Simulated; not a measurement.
# C₇H₁₇N: a spread of methods and bases

How do the results and run time of C₇H₁₇N respond when the settings are drawn wide?

Program: an electronic-structure code, Gaussian basis. Level of theory: the settings change from run to run. These are calculated values, not measurements.

## 1. The relaxed structure

An earlier PBE0-D4 in a triple-zeta def2 set relaxation fixed the geometry.

SMILES `CCCCNC(C)C`, 25 atoms, charge 0, spin multiplicity 1.

Atoms are counted from 1 here; the program's logs count them from 0.

Bond lengths: C1–C2 1.521 Å, C1–H9 1.093 Å, C1–H10 1.095 Å, C1–H11 1.090 Å, C2–C3 1.527 Å, C2–H12 1.096 Å, C2–H13 1.097 Å, C3–C4 1.521 Å, C3–H14 1.095 Å, C3–H15 1.098 Å, C4–N5 1.447 Å, C4–H16 1.103 Å, C4–H17 1.097 Å, N5–C6 1.454 Å, N5–H18 1.015 Å, C6–C7 1.527 Å, C6–C8 1.518 Å, C6–H19 1.098 Å and more. Angles: C2–C1–H9 111.0°, C2–C1–H10 110.7°, C2–C1–H11 111.0°, H9–C1–H10 107.4°, H9–C1–H11 108.7°, H10–C1–H11 107.9°, C1–C2–C3 115.1°, C1–C2–H12 108.8°, C1–C2–H13 109.6°, C3–C2–H12 108.3°, C3–C2–H13 108.8°, H12–C2–H13 105.9°, C2–C3–C4 116.0°, C2–C3–H14 108.9°, C2–C3–H15 109.5°, C4–C3–H14 106.9°, C4–C3–H15 109.3°, H14–C3–H15 105.6° and more.

## 2. r2SCAN/pcseg-2

in.yaml

```yaml
crystal:
  periodic: [false, false, false]
  atoms:
    - {symbol: C, position_ang: [0.786701, 2.619512, 0.890131]}
    - {symbol: C, position_ang: [1.993133, 1.753539, 0.562287]}
    - {symbol: C, position_ang: [1.832031, 0.853387, -0.660198]}
    - {symbol: C, position_ang: [1.049814, -0.432536, -0.443176]}
    - {symbol: N, position_ang: [-0.343352, -0.195237, -0.130555]}
    - {symbol: C, position_ang: [-1.134611, -1.375501, 0.177344]}
    - {symbol: C, position_ang: [-1.246604, -2.383113, -0.964306]}
    - {symbol: C, position_ang: [-2.510085, -0.932106, 0.642602]}
    - {symbol: H, position_ang: [0.989706, 3.265607, 1.748247]}
    - {symbol: H, position_ang: [0.533943, 3.267116, 0.044430]}
    - {symbol: H, position_ang: [-0.085313, 2.005002, 1.113912]}
    - {symbol: H, position_ang: [2.859682, 2.403585, 0.398855]}
    - {symbol: H, position_ang: [2.244831, 1.130236, 1.428696]}
    - {symbol: H, position_ang: [2.824561, 0.564949, -1.022332]}
    - {symbol: H, position_ang: [1.372297, 1.423809, -1.478617]}
    - {symbol: H, position_ang: [1.192057, -1.074283, -1.329319]}
    - {symbol: H, position_ang: [1.488738, -0.978130, 0.401811]}
    - {symbol: H, position_ang: [-0.783306, 0.323442, -0.883963]}
    - {symbol: H, position_ang: [-0.629824, -1.868608, 1.018528]}
    - {symbol: H, position_ang: [-1.826206, -3.257856, -0.658229]}
    - {symbol: H, position_ang: [-0.267655, -2.735120, -1.295388]}
    - {symbol: H, position_ang: [-1.752939, -1.930847, -1.823677]}
    - {symbol: H, position_ang: [-2.427500, -0.243991, 1.485383]}
    - {symbol: H, position_ang: [-3.039728, -0.416193, -0.165518]}
    - {symbol: H, position_ang: [-3.120381, -1.786657, 0.943042]}
basis:
  gaussian: {orbitals: pcseg-2}
hamiltonian: {xc: {name: r2SCAN}}
output: {forces: true}
```

Started as:

```bash
dft run in.yaml --threads 4 --pin off --events-out ev --progress --plain --max-ram 66560MiB --backend cuda --devices 0, --max-vram 37GiB
```

Output (excerpt; [...] marks lines left out):

```text
Functional definition: r2SCAN
  name "r2SCAN"
  cite "Furness, Kaplan, Ning, Perdew & Sun, J. Phys. Chem. Lett. 11, 8208 (2020) doi:10.1021/acs.jpclett.0c02405"
  cite "Furness, Kaplan, Ning, Perdew & Sun, J. Phys. Chem. Lett. 11, 9248 (2020) doi:10.1021/acs.jpclett.0c03077"
  parent r2scan
[...]
2156 factors; their error is unknown
[...]
mean field -9024.41676381 eV, -331.6411991006 hartree, gradient 4.1e-5 eV, S^2 0.000000; 0 other end points of the search recorded, 0 dependent functions left out
[...]
reference -9024.41678722 eV, -331.6411999610 hartree; 33, 33 occupied and 445, 445 virtual orbitals, 2156 factors
Total energy: -9024.41678722 eV, -331.6411999610 hartree
Atom 0 at     0.786701     2.619512     0.890131 Å, force    -0.132710     0.097254     0.042863 eV/Å
Atom 1 at     1.993133     1.753539     0.562287 Å, force     0.130712     0.021450     0.094764 eV/Å
Atom 2 at     1.832031     0.853387    -0.660198 Å, force     0.079527     0.031490    -0.140679 eV/Å
Atom 3 at     1.049814    -0.432536    -0.443176 Å, force     0.162975    -0.154998    -0.037250 eV/Å
Atom 4 at    -0.343352    -0.195237    -0.130555 Å, force    -0.054967     0.204726     0.058878 eV/Å
Atom 5 at    -1.134611    -1.375501     0.177344 Å, force    -0.016144    -0.153489     0.128064 eV/Å
Atom 6 at    -1.246604    -2.383113    -0.964306 Å, force    -0.006636    -0.129413    -0.132931 eV/Å
[...]
Atom 9 at     0.533943     3.267116     0.044430 Å, force     0.007650    -0.021077     0.023346 eV/Å
Atom 10 at    -0.085313     2.005002     1.113912 Å, force     0.033438     0.033286    -0.005153 eV/Å
Atom 11 at     2.859682     2.403585     0.398855 Å, force    -0.015245    -0.012020     0.006280 eV/Å
Atom 12 at     2.244831     1.130236     1.428696 Å, force    -0.001797     0.006785    -0.015876 eV/Å
Atom 13 at     2.824561     0.564949    -1.022332 Å, force    -0.018316     0.001662     0.000943 eV/Å
Atom 14 at     1.372297     1.423809    -1.478617 Å, force    -0.000152    -0.004609     0.009005 eV/Å
Atom 15 at     1.192057    -1.074283    -1.329319 Å, force     0.009369    -0.007196    -0.012920 eV/Å
Atom 16 at     1.488738    -0.978130     0.401811 Å, force    -0.013471     0.004218    -0.008168 eV/Å
Atom 17 at    -0.783306     0.323442    -0.883963 Å, force    -0.022406     0.025389    -0.038157 eV/Å
Atom 18 at    -0.629824    -1.868608     1.018528 Å, force     0.006750     0.010037    -0.006574 eV/Å
Atom 19 at    -1.826206    -3.257856    -0.658229 Å, force     0.013667     0.021042    -0.011231 eV/Å
Atom 20 at    -0.267655    -2.735120    -1.295388 Å, force    -0.035278     0.007006     0.010444 eV/Å
Atom 21 at    -1.752939    -1.930847    -1.823677 Å, force     0.011198    -0.005940     0.021654 eV/Å
Atom 22 at    -2.427500    -0.243991     1.485383 Å, force    -0.006212    -0.018686    -0.025922 eV/Å
Atom 23 at    -3.039728    -0.416193    -0.165518 Å, force     0.019131    -0.012944     0.017023 eV/Å
Atom 24 at    -3.120381    -1.786657     0.943042 Å, force     0.017947     0.027642    -0.013562 eV/Å
Dipole moment:    -0.014595    -0.127250    -0.136176 e Å
```

Wall time 8 s (1 × H100 (card shared with other runs) with 4 threads of AMD EPYC 7R13, shared host); peak host memory 1.1 GiB.

Largest force 0.228 eV/Å, dipole 0.90 D.

## 3. BHLYP/def2-SVPD

Set apart from the defaults: multiplicity 3, restricted open-shell orbitals, coordinates scaled by 1.25, D3(BJ) with three-body dispersion.

in.yaml

```yaml
crystal:
  periodic: [false, false, false]
  atoms:
    - {symbol: C, position_ang: [0.983376, 3.274390, 1.112664]}
    - {symbol: C, position_ang: [2.491416, 2.191924, 0.702859]}
    - {symbol: C, position_ang: [2.290039, 1.066734, -0.825247]}
    - {symbol: C, position_ang: [1.312267, -0.540670, -0.553970]}
    - {symbol: N, position_ang: [-0.429190, -0.244047, -0.163194]}
    - {symbol: C, position_ang: [-1.418264, -1.719376, 0.221680]}
    - {symbol: C, position_ang: [-1.558255, -2.978892, -1.205383]}
    - {symbol: C, position_ang: [-3.137606, -1.165132, 0.803253]}
    - {symbol: H, position_ang: [1.237132, 4.082008, 2.185309]}
    - {symbol: H, position_ang: [0.667428, 4.083895, 0.055538]}
    - {symbol: H, position_ang: [-0.106641, 2.506252, 1.392390]}
    - {symbol: H, position_ang: [3.574602, 3.004481, 0.498569]}
    - {symbol: H, position_ang: [2.806039, 1.412794, 1.785871]}
    - {symbol: H, position_ang: [3.530702, 0.706186, -1.277915]}
    - {symbol: H, position_ang: [1.715372, 1.779761, -1.848272]}
    - {symbol: H, position_ang: [1.490071, -1.342854, -1.661649]}
    - {symbol: H, position_ang: [1.860923, -1.222663, 0.502264]}
    - {symbol: H, position_ang: [-0.979132, 0.404302, -1.104954]}
    - {symbol: H, position_ang: [-0.787280, -2.335760, 1.273160]}
    - {symbol: H, position_ang: [-2.282758, -4.072320, -0.822786]}
    - {symbol: H, position_ang: [-0.334568, -3.418900, -1.619235]}
    - {symbol: H, position_ang: [-2.191174, -2.413559, -2.279597]}
    - {symbol: H, position_ang: [-3.034375, -0.304988, 1.856729]}
    - {symbol: H, position_ang: [-3.799660, -0.520241, -0.206898]}
    - {symbol: H, position_ang: [-3.900476, -2.233322, 1.178802]}
basis:
  gaussian: {orbitals: def2-SVPD}
magnetization: {spin_polarized: false, initial_magnetization: 2}
hamiltonian: {xc: {name: BHLYP}, dispersion: d3bjatm}
output: {forces: true}
```

Launched as before.

Output (excerpt; [...] marks lines left out):

```text
Functional definition: BHLYP
  name "BHLYP"
  cite "Becke, J. Chem. Phys. 98, 1372 (1993) doi:10.1063/1.464304"
  cite "Becke, Phys. Rev. A 38, 3098 (1988) doi:10.1103/PhysRevA.38.3098"
  cite "Lee, Yang & Parr, Phys. Rev. B 37, 785 (1988) doi:10.1103/PhysRevB.37.785"
[...]
2985 factors; integrals over basis functions are off by at most 8.3e-4 eV
[...]
mean field -8987.19152899 eV, -330.2731969530 hartree, gradient 9.7e-6 eV, S^2 2.000000; 4 other end points of the search recorded, 0 dependent functions left out
[...]
reference -8987.19186112 eV, -330.2732091586 hartree; 34, 32 occupied and 262, 264 virtual orbitals, 2985 factors
Total energy: -8987.85048437 eV, -330.2974131168 hartree
Atom 0 at     0.983376     3.274390     1.112664 Å, force    -0.480749     0.241407    -0.143908 eV/Å
Atom 1 at     2.491416     2.191924     0.702859 Å, force     0.732607    -0.059423     0.519182 eV/Å
[...]
Atom 15 at     1.490071    -1.342854    -1.661649 Å, force    -1.046748     2.807074     3.652111 eV/Å
Atom 16 at     1.860923    -1.222663     0.502264 Å, force    -1.896211     2.391271    -3.577082 eV/Å
Atom 17 at    -0.979132     0.404302    -1.104954 Å, force     1.446504    -1.062973     3.260759 eV/Å
Atom 18 at    -0.787280    -2.335760     1.273160 Å, force    -2.179142     2.047563    -3.607466 eV/Å
Atom 19 at    -2.282758    -4.072320    -0.822786 Å, force     2.468135     3.859902    -1.111588 eV/Å
Atom 20 at    -0.334568    -3.418900    -1.619235 Å, force    -4.202777     1.656311     1.570816 eV/Å
Atom 21 at    -2.191174    -2.413559    -2.279597 Å, force     2.212613    -1.873649     3.832852 eV/Å
Atom 22 at    -3.034375    -0.304988     1.856729 Å, force    -0.227563    -3.036933    -3.678628 eV/Å
Atom 23 at    -3.799660    -0.520241    -0.206898 Å, force     2.436070    -2.259623     3.445227 eV/Å
Atom 24 at    -3.900476    -2.233322     1.178802 Å, force     2.578136     3.598098    -1.220667 eV/Å
Dipole moment:     0.055239    -0.111531    -0.093327 e Å
```

It took 11 s on 1 × H100 (card shared with other runs) with 4 threads of AMD EPYC 7R13, shared host; peak host memory 0.98 GiB.

Largest force 5.613 eV/Å, dipole 0.75 D.

## 4. CCSD(T)/def2-SVPD

Options: relativity set to none, correlated electrons set to outside_noble_gas, 4 DIIS vectors, high accuracy.

in.yaml

```yaml
crystal:
  periodic: [false, false, false]
  atoms:
    - {symbol: C, position_ang: [0.786701, 2.619512, 0.890131]}
    - {symbol: C, position_ang: [1.993133, 1.753539, 0.562287]}
    - {symbol: C, position_ang: [1.832031, 0.853387, -0.660198]}
    - {symbol: C, position_ang: [1.049814, -0.432536, -0.443176]}
    - {symbol: N, position_ang: [-0.343352, -0.195237, -0.130555]}
    - {symbol: C, position_ang: [-1.134611, -1.375501, 0.177344]}
    - {symbol: C, position_ang: [-1.246604, -2.383113, -0.964306]}
    - {symbol: C, position_ang: [-2.510085, -0.932106, 0.642602]}
    - {symbol: H, position_ang: [0.989706, 3.265607, 1.748247]}
    - {symbol: H, position_ang: [0.533943, 3.267116, 0.044430]}
    - {symbol: H, position_ang: [-0.085313, 2.005002, 1.113912]}
    - {symbol: H, position_ang: [2.859682, 2.403585, 0.398855]}
    - {symbol: H, position_ang: [2.244831, 1.130236, 1.428696]}
    - {symbol: H, position_ang: [2.824561, 0.564949, -1.022332]}
    - {symbol: H, position_ang: [1.372297, 1.423809, -1.478617]}
    - {symbol: H, position_ang: [1.192057, -1.074283, -1.329319]}
    - {symbol: H, position_ang: [1.488738, -0.978130, 0.401811]}
    - {symbol: H, position_ang: [-0.783306, 0.323442, -0.883963]}
    - {symbol: H, position_ang: [-0.629824, -1.868608, 1.018528]}
    - {symbol: H, position_ang: [-1.826206, -3.257856, -0.658229]}
    - {symbol: H, position_ang: [-0.267655, -2.735120, -1.295388]}
    - {symbol: H, position_ang: [-1.752939, -1.930847, -1.823677]}
    - {symbol: H, position_ang: [-2.427500, -0.243991, 1.485383]}
    - {symbol: H, position_ang: [-3.039728, -0.416193, -0.165518]}
    - {symbol: H, position_ang: [-3.120381, -1.786657, 0.943042]}
basis:
  gaussian: {orbitals: def2-SVPD}
hamiltonian: {xc: {name: HF}, pseudopotentials: {relativity: none}}
correlation: {method: ccsd_t, electrons: outside_noble_gas, diis_vectors: 4}
accuracy: high
```

Same command.

Output (excerpt; [...] marks lines left out):

```text
Functional definition: HF
  name "HF"
  cite "Fock, Z. Phys. 61, 126 (1930) doi:10.1007/BF01340294"
  parent pbe
[...]
6077 factors; integrals over basis functions are off by at most 1.4e-8 eV
[...]
mean field -8957.89718316 eV, -329.1966496002 hartree, gradient 5.5e-8 eV, S^2 0.000000; 0 other end points of the search recorded, 0 dependent functions left out
8 core orbitals not correlated: weight in the atoms' cores, before any rotation towards them, 1.000 or more for the frozen orbitals, at most 0.000 for the correlated occupied ones
reference -8957.89718316 eV, -329.1966496002 hartree; 25, 25 occupied and 263, 263 virtual orbitals, 6077 factors
second order -33.83685329 eV of doubles, -0.00000000 eV of singles
cycle   1  -35.58226031 eV  change    -1.7e0 eV  update   1.2e-1
[...]
cycle  21  -36.62241179 eV  change    1.2e-9 eV  update   2.7e-9
perturbative correction -1.23897567 eV, -0.0455315160 hartree
Total energy: -8995.75857061 eV, -330.5880299259 hartree
```

Wall time 52 s (1 × H100 (card shared with other runs) with 4 threads of AMD EPYC 7R13, shared host); peak host memory 1.4 GiB.

T1 0.009.

## 5. CAM-B3LYP/def2-TZVPP

in.yaml, as its differences from that of step 4:

```diff
@@ -29,5 +29,4 @@
 basis:
-  gaussian: {orbitals: def2-SVPD}
-hamiltonian: {xc: {name: HF}, pseudopotentials: {relativity: none}}
-correlation: {method: ccsd_t, electrons: outside_noble_gas, diis_vectors: 4}
-accuracy: high
+  gaussian: {orbitals: def2-TZVPP}
+hamiltonian: {xc: {name: CAM-B3LYP}}
+output: {forces: true}
```

The command is unchanged.

Output (excerpt; [...] marks lines left out):

```text
Functional definition: CAM-B3LYP
  name "CAM-B3LYP"
  cite "Yanai, Tew & Handy, Chem. Phys. Lett. 393, 51 (2004) doi:10.1016/j.cplett.2004.06.011"
  cite "Iikura, Tsuneda, Yanai & Hirao, J. Chem. Phys. 115, 3540 (2001) doi:10.1063/1.1383587"
  cite "Becke, Phys. Rev. A 38, 3098 (1988) doi:10.1103/PhysRevA.38.3098"
  cite "Lee, Yang & Parr, Phys. Rev. B 37, 785 (1988) doi:10.1103/PhysRevB.37.785"
  cite "Vosko, Wilk & Nusair, Can. J. Phys. 58, 1200 (1980) doi:10.1139/p80-159"
[...]
  # Exact exchange under (alpha + beta erf(omega r))/r, Becke's under what is left of 1/r.
[...]
2418 factors; their error is unknown
669 factors; integrals over basis functions are off by at most 8.9e-6 eV
[...]
mean field -9025.09206806 eV, -331.6660160741 hartree, gradient 7.1e-5 eV, S^2 0.000000; 0 other end points of the search recorded, 0 dependent functions left out
[...]
Atom 15 at     1.192057    -1.074283    -1.329319 Å, force    -0.032144     0.072985     0.096336 eV/Å
Atom 16 at     1.488738    -0.978130     0.401811 Å, force    -0.033685     0.049769    -0.081745 eV/Å
Atom 17 at    -0.783306     0.323442    -0.883963 Å, force     0.019544    -0.003800     0.063225 eV/Å
Atom 18 at    -0.629824    -1.868608     1.018528 Å, force    -0.057601     0.045431    -0.084083 eV/Å
Atom 19 at    -1.826206    -3.257856    -0.658229 Å, force     0.048262     0.076352    -0.022982 eV/Å
Atom 20 at    -0.267655    -2.735120    -1.295388 Å, force    -0.097018     0.024633     0.026008 eV/Å
Atom 21 at    -1.752939    -1.930847    -1.823677 Å, force     0.041781    -0.039793     0.064039 eV/Å
Atom 22 at    -2.427500    -0.243991     1.485383 Å, force    -0.016080    -0.064049    -0.070998 eV/Å
Atom 23 at    -3.039728    -0.416193    -0.165518 Å, force     0.040886    -0.038473     0.068376 eV/Å
Atom 24 at    -3.120381    -1.786657     0.943042 Å, force     0.044331     0.071088    -0.020064 eV/Å
Dipole moment:    -0.011537    -0.138775    -0.145372 e Å
```

Wall time 8 s (1 × H100 (card shared with other runs) with 4 threads of AMD EPYC 7R13, shared host); peak host memory 1.1 GiB.

Largest force 0.220 eV/Å, dipole 0.97 D.

## 6. rPW86-PBE/aug-cc-pVTZ

in.yaml, as its differences from that of step 5:

```diff
@@ -29,4 +29,3 @@
 basis:
-  gaussian: {orbitals: def2-TZVPP}
-hamiltonian: {xc: {name: CAM-B3LYP}}
-output: {forces: true}
+  gaussian: {orbitals: aug-cc-pVTZ}
+hamiltonian: {xc: {name: rPW86-PBE}}
```

Launched as before.

Output:

```text
Functional definition: rPW86-PBE
  name "rPW86-PBE"
  cite "Murray, Lee & Langreth, J. Chem. Theory Comput. 5, 2754 (2009) doi:10.1021/ct900365q"
  cite "Perdew, Burke & Ernzerhof, Phys. Rev. Lett. 77, 3865 (1996) doi:10.1103/PhysRevLett.77.3865"
  parent pbe
  exchange = rpw86_x
  correlation = pbe_c
2672 factors; their error is unknown
mean field evaluation 1: about -9011.7864 eV, gradient 1.3e2 eV
mean field evaluation 2: about -8790.1709 eV, gradient 2.9e2 eV
mean field evaluation 4: about -9048.7780 eV, gradient 3.3e1 eV
mean field evaluation 8: about -9050.9842 eV, gradient 1.3e-1 eV
mean field evaluation 16: about -9050.8797 eV, gradient 1.0e-3 eV
mean field -9050.87965582 eV, -332.6136924446 hartree, gradient 6.7e-5 eV, S^2 0.000000; 0 other end points of the search recorded, 0 dependent functions left out
reference -9050.87988118 eV, -332.6137007267 hartree; 33, 33 occupied and 726, 726 virtual orbitals, 2672 factors
Total energy: -9050.87988118 eV, -332.6137007267 hartree
```

Run time: 11 s. Hardware: 1 × H100 (card shared with other runs) with 4 threads of AMD EPYC 7R13, shared host; peak host memory 1.3 GiB.

## 7. revPBE0/6-31G*

Options: relativity set to scalar, high accuracy.

in.yaml, as its differences from that of step 6:

```diff
@@ -29,3 +29,5 @@
 basis:
-  gaussian: {orbitals: aug-cc-pVTZ}
-hamiltonian: {xc: {name: rPW86-PBE}}
+  gaussian: {orbitals: "6-31G*"}
+hamiltonian: {xc: {name: revPBE0}, pseudopotentials: {relativity: scalar}}
+accuracy: high
+output: {forces: true}
```

Started as:

```bash
dft run in.yaml --threads 4 --pin off --events-out ev --progress --plain --max-ram 66560MiB --backend cpu
```

Output (excerpt; [...] marks lines left out):

```text
Functional definition: revPBE0
  name "revPBE0"
  cite "Zhang & Yang, Phys. Rev. Lett. 80, 890 (1998) doi:10.1103/PhysRevLett.80.890"
  cite "Adamo & Barone, J. Chem. Phys. 110, 6158 (1999) doi:10.1063/1.478522"
  cite "Perdew, Burke & Ernzerhof, Phys. Rev. Lett. 77, 3865 (1996) doi:10.1103/PhysRevLett.77.3865"
[...]
3958 factors; integrals over basis functions are off by at most 2.9e-8 eV
[...]
mean field -9026.46312940 eV, -331.7164016489 hartree, gradient 9.7e-8 eV, S^2 0.000000; 0 other end points of the search recorded, 0 dependent functions left out
[...]
reference -9026.46313254 eV, -331.7164017644 hartree; 33, 33 occupied and 121, 121 virtual orbitals, 3958 factors
Total energy: -9026.46313254 eV, -331.7164017644 hartree
Relativity: scalar
Atom 0 at     0.786701     2.619512     0.890131 Å, force    -0.116229     0.087556     0.040708 eV/Å
[...]
Atom 15 at     1.192057    -1.074283    -1.329319 Å, force     0.049369    -0.069649    -0.089834 eV/Å
Atom 16 at     1.488738    -0.978130     0.401811 Å, force     0.034051    -0.051731     0.057994 eV/Å
Atom 17 at    -0.783306     0.323442    -0.883963 Å, force    -0.047596     0.040724    -0.135197 eV/Å
Atom 18 at    -0.629824    -1.868608     1.018528 Å, force     0.032616    -0.036921     0.071144 eV/Å
Atom 19 at    -1.826206    -3.257856    -0.658229 Å, force    -0.061981    -0.107067     0.011157 eV/Å
Atom 20 at    -0.267655    -2.735120    -1.295388 Å, force     0.086037    -0.056590    -0.048773 eV/Å
Atom 21 at    -1.752939    -1.930847    -1.823677 Å, force    -0.047589     0.020650    -0.101719 eV/Å
Atom 22 at    -2.427500    -0.243991     1.485383 Å, force    -0.002562     0.073761     0.088258 eV/Å
Atom 23 at    -3.039728    -0.416193    -0.165518 Å, force    -0.077083     0.052511    -0.064671 eV/Å
Atom 24 at    -3.120381    -1.786657     0.943042 Å, force    -0.077291    -0.083453     0.040412 eV/Å
Dipole moment:    -0.023717    -0.132056    -0.158338 e Å
```

Run time: 11 s. Hardware: 4 threads of AMD EPYC 7R13, shared host; peak memory 0.98 GiB.

Largest force 0.303 eV/Å, dipole 1.00 D.

(Continued in part 2 of 2.)
